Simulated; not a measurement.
# C₂H₉NOSi₂: one molecule under many settings

Aim: run C₂H₉NOSi₂ under a spread of inputs, and see what each costs and gives.

Method: the settings change from run to run; program: unnamed code, Gaussian basis.

**1. The molecule**

The structure was relaxed beforehand with PBE0-D4 in a triple-zeta def2 set.

15 atoms, charge 0, spin multiplicity 1.

Atoms are counted from 1 here; the program's logs count them from 0.

Bond lengths: C1–C2 1.331 Å, C1–H7 1.087 Å, C1–H8 1.087 Å, C2–Si3 1.862 Å, C2–H9 1.090 Å, Si3–N4 1.727 Å, Si3–H10 1.487 Å, Si3–H11 1.488 Å, N4–Si5 1.719 Å, N4–H12 1.011 Å, Si5–O6 1.649 Å, Si5–H13 1.479 Å, Si5–H14 1.485 Å, O6–H15 0.959 Å. Angles: C2–C1–H7 121.4°, C2–C1–H8 122.4°, H7–C1–H8 116.3°, C1–C2–Si3 123.1°, C1–C2–H9 118.1°, Si3–C2–H9 118.8°, C2–Si3–N4 112.1°, C2–Si3–H10 109.0°, C2–Si3–H11 109.1°, N4–Si3–H10 108.0°, N4–Si3–H11 109.5°, H10–Si3–H11 109.1°, Si3–N4–Si5 127.5°, Si3–N4–H12 115.6°, Si5–N4–H12 115.8°, N4–Si5–O6 115.1°, N4–Si5–H13 109.4°, N4–Si5–H14 105.8° and more.

**2. B97M-V/cc-pVTZ-DK**

This run has multiplicity 3, restricted open-shell orbitals, high accuracy.

in.yaml reads:

```yaml
crystal:
  periodic: [false, false, false]
  atoms:
    - {symbol: C, position_ang: [1.383623, -0.519626, -1.591952]}
    - {symbol: C, position_ang: [0.168406, -1.055286, -1.677302]}
    - {symbol: Si, position_ang: [-1.289913, -0.425781, -0.704744]}
    - {symbol: N, position_ang: [-0.864681, 0.896185, 0.322629]}
    - {symbol: Si, position_ang: [-0.213217, 0.820459, 1.911908]}
    - {symbol: O, position_ang: [1.433134, 0.791692, 1.991238]}
    - {symbol: H, position_ang: [1.583864, 0.329509, -0.943070]}
    - {symbol: H, position_ang: [2.226196, -0.894863, -2.166421]}
    - {symbol: H, position_ang: [0.026059, -1.900442, -2.351060]}
    - {symbol: H, position_ang: [-1.811570, -1.523683, 0.151700]}
    - {symbol: H, position_ang: [-2.357017, 0.001872, -1.650272]}
    - {symbol: H, position_ang: [-0.830175, 1.802415, -0.124405]}
    - {symbol: H, position_ang: [-0.579676, 2.047941, 2.651751]}
    - {symbol: H, position_ang: [-0.770457, -0.415668, 2.517858]}
    - {symbol: H, position_ang: [1.873422, -0.005322, 1.691641]}
basis:
  gaussian: {orbitals: cc-pVTZ-DK}
magnetization: {spin_polarized: false, initial_magnetization: 2}
hamiltonian: {xc: {name: B97M-V}}
accuracy: high
output: {forces: true}
```

Run with:

```sh
$ dft run in.yaml --threads 2 --pin off --events-out ev --progress --plain --max-ram 32768MiB --backend cuda --devices 0, --max-vram 18GiB
```

The program printed, shortened:

```text
Functional definition: B97M-V
  name "B97M-V"
  cite "Mardirossian & Head-Gordon, J. Chem. Phys. 142, 074111 (2015) doi:10.1063/1.4907719"
  cite "Becke, J. Chem. Phys. 107, 8554 (1997) doi:10.1063/1.475007"
  cite "Vydrov & Van Voorhis, J. Chem. Phys. 133, 244103 (2010) doi:10.1063/1.3521275"
  # Of w^i u^j: cxij and so on, Table III.
[...]
  gx(w, u) = cx00 + cx01*u + cx02*u^2 + (cx10 + cx11*u)*w
  gss(w, u) = css00 + css02*u^2 + css10*w + (css32*w^3 + css42*w^4)*u^2
  gos(w, u) = cos00 + cos01*u + cos03*u^3 + cos10*w + cos32*w^3*u^2
[...]
      + integral(e_c_pw_mod_opposite_spin*gos(b97_w_opposite, b97_u_opposite)) + vv10(b, c)
5702 factors; integrals over basis functions are off by at most 2.5e-8 eV
[...]
mean field -21544.43790159 eV, -791.7434895388 hartree, gradient 3.0e-8 eV, S^2 2.000000; 4 other end points of the search recorded, 0 dependent functions left out
[...]
reference -21544.43790927 eV, -791.7434898211 hartree; 33, 31 occupied and 281, 283 virtual orbitals, 5702 factors
Total energy: -21544.43790927 eV, -791.7434898211 hartree
Relativity: scalar
Atom 0 at     1.383623    -0.519626    -1.591952 Å, force     8.861693     3.690841     0.525664 eV/Å
Atom 1 at     0.168406    -1.055286    -1.677302 Å, force    -8.788790    -3.533741    -0.354165 eV/Å
Atom 2 at    -1.289913    -0.425781    -0.704744 Å, force     0.499002    -0.353761    -0.517155 eV/Å
Atom 3 at    -0.864681     0.896185     0.322629 Å, force     0.007860     0.093901    -0.048524 eV/Å
Atom 4 at    -0.213217     0.820459     1.911908 Å, force     0.027636     0.019185     0.037149 eV/Å
Atom 5 at     1.433134     0.791692     1.991238 Å, force     0.052966    -0.065352    -0.028408 eV/Å
Atom 6 at     1.583864     0.329509    -0.943070 Å, force     0.073341    -0.248546    -0.257437 eV/Å
Atom 7 at     2.226196    -0.894863    -2.166421 Å, force    -0.178073     0.233571     0.240106 eV/Å
Atom 8 at     0.026059    -1.900442    -2.351060 Å, force    -0.125778     0.234659     0.240830 eV/Å
Atom 9 at    -1.811570    -1.523683     0.151700 Å, force    -0.165217    -0.032710     0.090417 eV/Å
Atom 10 at    -2.357017     0.001872    -1.650272 Å, force    -0.194348     0.033562     0.012612 eV/Å
Atom 11 at    -0.830175     1.802415    -0.124405 Å, force    -0.004125    -0.166716     0.092357 eV/Å
Atom 12 at    -0.579676     2.047941     2.651751 Å, force     0.028427    -0.054232    -0.026511 eV/Å
Atom 13 at    -0.770457    -0.415668     2.517858 Å, force    -0.015886     0.034179    -0.022942 eV/Å
Atom 14 at     1.873422    -0.005322     1.691641 Å, force    -0.078709     0.115161     0.016008 eV/Å
Dipole moment:     0.127406    -0.102025    -0.299569 e Å
```

Wall time 28 s (1 × H100 (card shared with other runs) with 2 threads of AMD EPYC 7R13, shared host); peak host memory 2.1 GiB.

Largest force 9.614 eV/Å, dipole 1.64 D.

**3. r2SCAN/STO-3G**

Set apart from the defaults: coordinates scaled by 1.12, density fitting with def2-universal-jkfit, the search for lower states set to light.

in.yaml reads:

```yaml
crystal:
  periodic: [false, false, false]
  atoms:
    - {symbol: C, position_ang: [1.549658, -0.581981, -1.782986]}
    - {symbol: C, position_ang: [0.188615, -1.181921, -1.878578]}
    - {symbol: Si, position_ang: [-1.444702, -0.476874, -0.789313]}
    - {symbol: N, position_ang: [-0.968443, 1.003728, 0.361345]}
    - {symbol: Si, position_ang: [-0.238803, 0.918914, 2.141336]}
    - {symbol: O, position_ang: [1.605110, 0.886695, 2.230187]}
    - {symbol: H, position_ang: [1.773927, 0.369050, -1.056239]}
    - {symbol: H, position_ang: [2.493340, -1.002247, -2.426391]}
    - {symbol: H, position_ang: [0.029187, -2.128495, -2.633187]}
    - {symbol: H, position_ang: [-2.028958, -1.706524, 0.169904]}
    - {symbol: H, position_ang: [-2.639859, 0.002096, -1.848304]}
    - {symbol: H, position_ang: [-0.929796, 2.018704, -0.139334]}
    - {symbol: H, position_ang: [-0.649237, 2.293694, 2.969962]}
    - {symbol: H, position_ang: [-0.862912, -0.465549, 2.820001]}
    - {symbol: H, position_ang: [2.098233, -0.005961, 1.894638]}
basis:
  gaussian: {orbitals: STO-3G, fitting: {mean_field: def2-universal-jkfit}}
hamiltonian: {xc: {name: r2SCAN}}
scf: {lower_state_search: light}
```

Run with:

```sh
$ dft run in.yaml --threads 2 --pin off --events-out ev --progress --plain --max-ram 32768MiB --backend cpu
```

The program printed:

```text
Functional definition: r2SCAN
  name "r2SCAN"
  cite "Furness, Kaplan, Ning, Perdew & Sun, J. Phys. Chem. Lett. 11, 8208 (2020) doi:10.1021/acs.jpclett.0c02405"
  cite "Furness, Kaplan, Ning, Perdew & Sun, J. Phys. Chem. Lett. 11, 9248 (2020) doi:10.1021/acs.jpclett.0c03077"
  parent r2scan
  parameter k0 = 0.174
  parameter k1 = 0.065
  parameter a1 = 4.9479
  exchange = r2scan_x(k0 = k0, k1 = k1, a1 = a1)
  correlation = r2scan_c
722 factors; integrals over basis functions are off by at most 7.5e-3 eV
mean field evaluation 1: about -21242.6971 eV, gradient 3.9e1 eV
mean field evaluation 2: about -21231.7628 eV, gradient 7.2e1 eV
mean field evaluation 4: about -21247.6436 eV, gradient 9.9e0 eV
mean field evaluation 8: about -21247.9482 eV, gradient 2.2e-1 eV
mean field evaluation 16: about -21247.9485 eV, gradient 1.2e-5 eV
mean field -21247.94845900 eV, -780.8477034915 hartree, gradient 1.2e-5 eV, S^2 0.000000; 0 other end points of the search recorded, 0 dependent functions left out
reference -21247.94846780 eV, -780.8477038151 hartree; 32, 32 occupied and 15, 15 virtual orbitals, 722 factors
Total energy: -21247.94846780 eV, -780.8477038151 hartree
```

It took 1.9 s on 2 threads of AMD EPYC 7R13, shared host.

**4. SVWN5/cc-pVTZ**

This run has atoms shaken by 0.03 Å, the search for lower states set to off.

in.yaml reads:

```yaml
crystal:
  periodic: [false, false, false]
  atoms:
    - {symbol: C, position_ang: [1.358204, -0.483646, -1.553089]}
    - {symbol: C, position_ang: [0.211331, -1.019021, -1.686006]}
    - {symbol: Si, position_ang: [-1.300668, -0.438350, -0.733425]}
    - {symbol: N, position_ang: [-0.889544, 0.925472, 0.334081]}
    - {symbol: Si, position_ang: [-0.218384, 0.793870, 1.940874]}
    - {symbol: O, position_ang: [1.404714, 0.852539, 2.033597]}
    - {symbol: H, position_ang: [1.570564, 0.338489, -0.950099]}
    - {symbol: H, position_ang: [2.232818, -0.881493, -2.172103]}
    - {symbol: H, position_ang: [0.040144, -1.857493, -2.339711]}
    - {symbol: H, position_ang: [-1.774040, -1.527999, 0.174877]}
    - {symbol: H, position_ang: [-2.413233, -0.025356, -1.654408]}
    - {symbol: H, position_ang: [-0.824694, 1.825245, -0.149508]}
    - {symbol: H, position_ang: [-0.595290, 2.037238, 2.644278]}
    - {symbol: H, position_ang: [-0.771922, -0.374392, 2.568949]}
    - {symbol: H, position_ang: [1.885854, -0.023667, 1.670012]}
basis:
  gaussian: {orbitals: cc-pVTZ}
hamiltonian: {xc: {name: SVWN5}}
scf: {lower_state_search: off}
output: {forces: true}
```

Run with:

```sh
$ dft run in.yaml --threads 2 --pin off --events-out ev --progress --plain --max-ram 32768MiB --backend cuda --devices 0, --max-vram 18GiB
```

The program printed, shortened:

```text
Functional definition: SVWN5
  name "SVWN5"
  cite "Dirac, Proc. Camb. Phil. Soc. 26, 376 (1930) doi:10.1017/S0305004100016108"
  cite "Slater, Phys. Rev. 81, 385 (1951) doi:10.1103/PhysRev.81.385"
  cite "Vosko, Wilk & Nusair, Can. J. Phys. 58, 1200 (1980) doi:10.1139/p80-159"
[...]
1760 factors; their error is unknown
[...]
mean field -21406.84778332 eV, -786.6871459546 hartree, gradient 6.2e-6 eV, S^2 0.000000; 0 other end points of the search recorded, 0 dependent functions left out
[...]
reference -21406.84783014 eV, -786.6871476750 hartree; 32, 32 occupied and 282, 282 virtual orbitals, 1760 factors
Total energy: -21406.84783014 eV, -786.6871476750 hartree
Atom 0 at     1.358204    -0.483646    -1.553089 Å, force     4.013200    -0.750213    -1.955014 eV/Å
Atom 1 at     0.211331    -1.019021    -1.686006 Å, force    -3.945147    -0.848814     0.436625 eV/Å
[...]
Atom 7 at     2.232818    -0.881493    -2.172103 Å, force    -0.780167     0.503539     0.773334 eV/Å
Atom 8 at     0.040144    -1.857493    -2.339711 Å, force     0.101699    -0.569344    -0.542651 eV/Å
Atom 9 at    -1.774040    -1.527999     0.174877 Å, force    -0.038732    -0.099034    -0.011007 eV/Å
Atom 10 at    -2.413233    -0.025356    -1.654408 Å, force     0.070623    -0.055028    -0.028851 eV/Å
Atom 11 at    -0.824694     1.825245    -0.149508 Å, force     0.046189    -0.009788     0.219863 eV/Å
Atom 12 at    -0.595290     2.037238     2.644278 Å, force    -0.103734     0.220939     0.227011 eV/Å
Atom 13 at    -0.771922    -0.374392     2.568949 Å, force    -0.425656    -1.042946     0.304614 eV/Å
Atom 14 at     1.885854    -0.023667     1.670012 Å, force    -1.408113     2.732905     1.114893 eV/Å
Dipole moment:     0.131154    -0.208805    -0.325911 e Å
Checks for a lower state left out: stability, starts, cluster_reference, orbital_swaps, neighbouring_geometries, increment
```

It took 4.7 s on 1 × H100 (card shared with other runs) with 2 threads of AMD EPYC 7R13, shared host; peak host memory 0.83 GiB.

Largest force 4.527 eV/Å, dipole 1.96 D.

**5. HSE06/def2-TZVPP**

Options: charge -1, multiplicity 2, atoms shaken by 0.15 Å, D4 dispersion.

in.yaml reads:

```yaml
crystal:
  periodic: [false, false, false]
  atoms:
    - {symbol: C, position_ang: [1.533934, -0.682512, -1.700418]}
    - {symbol: C, position_ang: [0.090294, -1.052210, -1.487492]}
    - {symbol: Si, position_ang: [-1.344351, -0.363265, -0.531819]}
    - {symbol: N, position_ang: [-0.731485, 0.910238, 0.409496]}
    - {symbol: Si, position_ang: [-0.275372, 1.168265, 1.878805]}
    - {symbol: O, position_ang: [1.309607, 0.965251, 1.845391]}
    - {symbol: H, position_ang: [1.311942, 0.371420, -0.961014]}
    - {symbol: H, position_ang: [2.184497, -0.644806, -2.260906]}
    - {symbol: H, position_ang: [0.019216, -2.018056, -2.394576]}
    - {symbol: H, position_ang: [-1.515309, -1.603609, -0.185355]}
    - {symbol: H, position_ang: [-2.518313, -0.113914, -1.416801]}
    - {symbol: H, position_ang: [-0.766201, 1.876128, 0.036972]}
    - {symbol: H, position_ang: [-0.690076, 2.553909, 2.803873]}
    - {symbol: H, position_ang: [-0.940325, -0.037108, 2.499776]}
    - {symbol: H, position_ang: [2.067081, 0.029740, 1.761044]}
basis:
  gaussian: {orbitals: def2-TZVPP}
total_charge: -1
magnetization: {spin_polarized: true, initial_magnetization: 1}
hamiltonian: {xc: {name: HSE06}, dispersion: d4}
output: {forces: true}
```

The command is unchanged.

The program printed:

```text
Functional definition: HSE06
  name "HSE06"
  cite "Heyd, Scuseria & Ernzerhof, J. Chem. Phys. 118, 8207 (2003) doi:10.1063/1.1564060"
  cite "Krukau, Vydrov, Izmaylov & Scuseria, J. Chem. Phys. 125, 224106 (2006) doi:10.1063/1.2404663"
  cite "Heyd & Scuseria, J. Chem. Phys. 120, 7274 (2004) doi:10.1063/1.1668634"
  cite "Ernzerhof & Perdew, J. Chem. Phys. 109, 3313 (1998) doi:10.1063/1.476928"
  cite "Perdew, Burke & Ernzerhof, Phys. Rev. Lett. 77, 3865 (1996) doi:10.1103/PhysRevLett.77.3865"
  parent pbe
  parameter a = 0.25
  parameter omega = 0.11/bohr
  # The whole range is PBE's own exchange, as in plane waves. The composition of these papers is wPBEh.
  exchange = pbe_x - a*pbe_x_sr(omega) + a*exact_x_sr(omega)
  correlation = pbe_c
1779 factors; their error is unknown
146 factors; integrals over basis functions are off by at most 4.1e-7 eV
mean field evaluation 1: about -21482.2149 eV, gradient 5.4e1 eV
mean field evaluation 2: about -21385.4580 eV, gradient 1.1e2 eV
mean field evaluation 4: about -21494.8402 eV, gradient 1.1e1 eV
mean field evaluation 8: about -21495.4246 eV, gradient 2.6e0 eV
mean field evaluation 16: about -21495.5214 eV, gradient 2.9e-2 eV
mean field evaluation 32: about -21495.5214 eV, gradient 3.1e-5 eV
mean field -21495.52138991 eV, -789.9458408917 hartree, gradient 3.1e-5 eV, S^2 0.753884; 4 other end points of the search recorded, 0 dependent functions left out
the calculation of the forces begins
reference -21495.52144320 eV, -789.9458428499 hartree; 33, 32 occupied and 301, 302 virtual orbitals, 1779 factors
Total energy: -21495.87104809 eV, -789.9586905927 hartree
Atom 0 at     1.533934    -0.682512    -1.700418 Å, force   -17.437756     3.992143    15.300019 eV/Å
Atom 1 at     0.090294    -1.052210    -1.487492 Å, force     4.806493    -2.693521    -5.597836 eV/Å
Atom 2 at    -1.344351    -0.363265    -0.531819 Å, force     2.567538     2.279118    -3.804138 eV/Å
Atom 3 at    -0.731485     0.910238     0.409496 Å, force    -3.343056     2.285951    -5.332798 eV/Å
Atom 4 at    -0.275372     1.168265     1.878805 Å, force     1.766070    -0.616656     6.895584 eV/Å
Atom 5 at     1.309607     0.965251     1.845391 Å, force     3.690697    -1.739362     0.881299 eV/Å
Atom 6 at     1.311942     0.371420    -0.961014 Å, force     2.410404    -2.385421    -2.062007 eV/Å
Atom 7 at     2.184497    -0.644806    -2.260906 Å, force    11.428897    -0.049434   -10.563642 eV/Å
Atom 8 at     0.019216    -2.018056    -2.394576 Å, force    -1.134141     2.184898     2.723457 eV/Å
Atom 9 at    -1.515309    -1.603609    -0.185355 Å, force    -1.829201    -4.363751     3.154867 eV/Å
Atom 10 at    -2.518313    -0.113914    -1.416801 Å, force    -0.452712     0.720734     0.069332 eV/Å
Atom 11 at    -0.766201     1.876128     0.036972 Å, force    -0.115571    -1.089915    -0.968295 eV/Å
Atom 12 at    -0.690076     2.553909     2.803873 Å, force     0.324302    -1.522599    -1.486264 eV/Å
Atom 13 at    -0.940325    -0.037108     2.499776 Å, force    -0.044244     0.296785     0.786512 eV/Å
Atom 14 at     2.067081     0.029740     1.761044 Å, force    -2.637720     2.701030     0.003910 eV/Å
Dipole moment:    -0.703584     0.568202     0.198886 e Å
```

Wall time 12 s (1 × H100 (card shared with other runs) with 2 threads of AMD EPYC 7R13, shared host); peak host memory 0.94 GiB.

Largest force 23.539 eV/Å, ⟨S²⟩ 0.754.

**6. B97/cc-pVTZ**

Options: unrestricted orbitals, atoms shaken by 0.15 Å, density fitting with def2-universal-jkfit, a grid of angular degree 47.

in.yaml reads:

```yaml
crystal:
  periodic: [false, false, false]
  atoms:
    - {symbol: C, position_ang: [1.409559, -0.309378, -1.914695]}
    - {symbol: C, position_ang: [-0.035998, -0.879665, -1.679979]}
    - {symbol: Si, position_ang: [-1.398461, -0.535618, -0.628994]}
    - {symbol: N, position_ang: [-0.497450, 0.910088, 0.470768]}
    - {symbol: Si, position_ang: [-0.100047, 1.016532, 1.813201]}
    - {symbol: O, position_ang: [1.476313, 0.969348, 2.147525]}
    - {symbol: H, position_ang: [1.496408, 0.411606, -0.799682]}
    - {symbol: H, position_ang: [2.270232, -0.646010, -2.095821]}
    - {symbol: H, position_ang: [0.156808, -1.872018, -2.179534]}
    - {symbol: H, position_ang: [-1.833728, -1.343069, 0.408242]}
    - {symbol: H, position_ang: [-2.253372, -0.030238, -1.633241]}
    - {symbol: H, position_ang: [-0.584781, 1.793952, -0.093388]}
    - {symbol: H, position_ang: [-0.520366, 2.301654, 2.371527]}
    - {symbol: H, position_ang: [-0.709866, -0.515339, 2.617349]}
    - {symbol: H, position_ang: [2.076672, 0.208348, 1.887048]}
basis:
  gaussian: {orbitals: cc-pVTZ, fitting: {mean_field: def2-universal-jkfit}, final_grid: {core_spheres: 20, valence_spheres: 16, degree: 47}}
magnetization: {spin_polarized: true, initial_magnetization: 0}
hamiltonian: {xc: {name: B97}}
```

Launched as before.

The program printed, shortened:

```text
Functional definition: B97
  name "B97"
  cite "Becke, J. Chem. Phys. 107, 8554 (1997) doi:10.1063/1.475007"
[...]
      + integral(e_c_pw_opposite_spin*poly(b97_u_opposite, cos0, cos1, cos2))
722 factors; integrals over basis functions are off by at most 1.2e0 eV
[...]
mean field -21505.86395934 eV, -790.3259233077 hartree, gradient 7.6e-6 eV, S^2 0.000000; 1 other end points of the search recorded, 0 dependent functions left out
reference -21505.86399106 eV, -790.3259244732 hartree; 32, 32 occupied and 282, 282 virtual orbitals, 722 factors
Total energy: -21505.86399106 eV, -790.3259244732 hartree
```

Wall time 8 s (1 × H100 (card shared with other runs) with 2 threads of AMD EPYC 7R13, shared host); peak host memory 0.94 GiB.

⟨S²⟩ 0.000.

**7. wB97X/6-31G***

Set apart from the defaults: charge +1, multiplicity 2.

in.yaml reads:

```yaml
crystal:
  periodic: [false, false, false]
  atoms:
    - {symbol: C, position_ang: [1.383623, -0.519626, -1.591952]}
    - {symbol: C, position_ang: [0.168406, -1.055286, -1.677302]}
    - {symbol: Si, position_ang: [-1.289913, -0.425781, -0.704744]}
    - {symbol: N, position_ang: [-0.864681, 0.896185, 0.322629]}
    - {symbol: Si, position_ang: [-0.213217, 0.820459, 1.911908]}
    - {symbol: O, position_ang: [1.433134, 0.791692, 1.991238]}
    - {symbol: H, position_ang: [1.583864, 0.329509, -0.943070]}
    - {symbol: H, position_ang: [2.226196, -0.894863, -2.166421]}
    - {symbol: H, position_ang: [0.026059, -1.900442, -2.351060]}
    - {symbol: H, position_ang: [-1.811570, -1.523683, 0.151700]}
    - {symbol: H, position_ang: [-2.357017, 0.001872, -1.650272]}
    - {symbol: H, position_ang: [-0.830175, 1.802415, -0.124405]}
    - {symbol: H, position_ang: [-0.579676, 2.047941, 2.651751]}
    - {symbol: H, position_ang: [-0.770457, -0.415668, 2.517858]}
    - {symbol: H, position_ang: [1.873422, -0.005322, 1.691641]}
basis:
  gaussian: {orbitals: "6-31G*"}
total_charge: 1
magnetization: {spin_polarized: true, initial_magnetization: 1}
hamiltonian: {xc: {name: wB97X}}
output: {forces: true}
```

Run with:

```sh
$ dft run in.yaml --threads 2 --pin off --events-out ev --progress --plain --max-ram 32768MiB --backend cpu
```

The program printed, shortened:

```text
Functional definition: wB97X
  name "wB97X"
  cite "Chai & Head-Gordon, J. Chem. Phys. 128, 084106 (2008) doi:10.1063/1.2834918"
  cite "Becke, J. Chem. Phys. 107, 8554 (1997) doi:10.1063/1.475007"
[...]
  # The coefficients of nought are those of the uniform gas.
[...]
      + exact_x_lr(omega)
[...]
      + integral(e_c_pw_opposite_spin*poly(b97_u_opposite, 1, cos1, cos2, cos3, cos4))
1166 factors; integrals over basis functions are off by at most 1.2e-3 eV
347 factors; integrals over basis functions are off by at most 4.1e-6 eV
[...]
mean field -21502.11503580 eV, -790.1881529088 hartree, gradient 1.8e-5 eV, S^2 0.760035; 4 other end points of the search recorded, 0 dependent functions left out
[...]
reference -21502.11500262 eV, -790.1881516892 hartree; 32, 31 occupied and 84, 85 virtual orbitals, 1166 factors
Total energy: -21502.11500262 eV, -790.1881516892 hartree
[...]
Atom 5 at     1.433134     0.791692     1.991238 Å, force    -0.477950     0.317762    -0.863345 eV/Å
Atom 6 at     1.583864     0.329509    -0.943070 Å, force     0.247408     0.039752    -0.024687 eV/Å
Atom 7 at     2.226196    -0.894863    -2.166421 Å, force    -0.002694    -0.056902    -0.049783 eV/Å
Atom 8 at     0.026059    -1.900442    -2.351060 Å, force    -0.512369    -0.053149     0.110257 eV/Å
Atom 9 at    -1.811570    -1.523683     0.151700 Å, force     0.177868     0.307097     0.177709 eV/Å
Atom 10 at    -2.357017     0.001872    -1.650272 Å, force     0.198068     0.344273     0.199385 eV/Å
Atom 11 at    -0.830175     1.802415    -0.124405 Å, force    -0.072550     0.716177    -0.313681 eV/Å
Atom 12 at    -0.579676     2.047941     2.651751 Å, force    -0.203081    -0.043597    -0.446593 eV/Å
Atom 13 at    -0.770457    -0.415668     2.517858 Å, force    -0.087081     0.101434    -0.412727 eV/Å
Atom 14 at     1.873422    -0.005322     1.691641 Å, force     0.411309    -0.377074     0.034107 eV/Å
Dipole moment:    -0.222806     0.025703    -0.409002 e Å
```

Run time: 31 s. Hardware: 2 threads of AMD EPYC 7R13, shared host.

Largest force 4.667 eV/Å, ⟨S²⟩ 0.760.

[end of part 1 of 2]
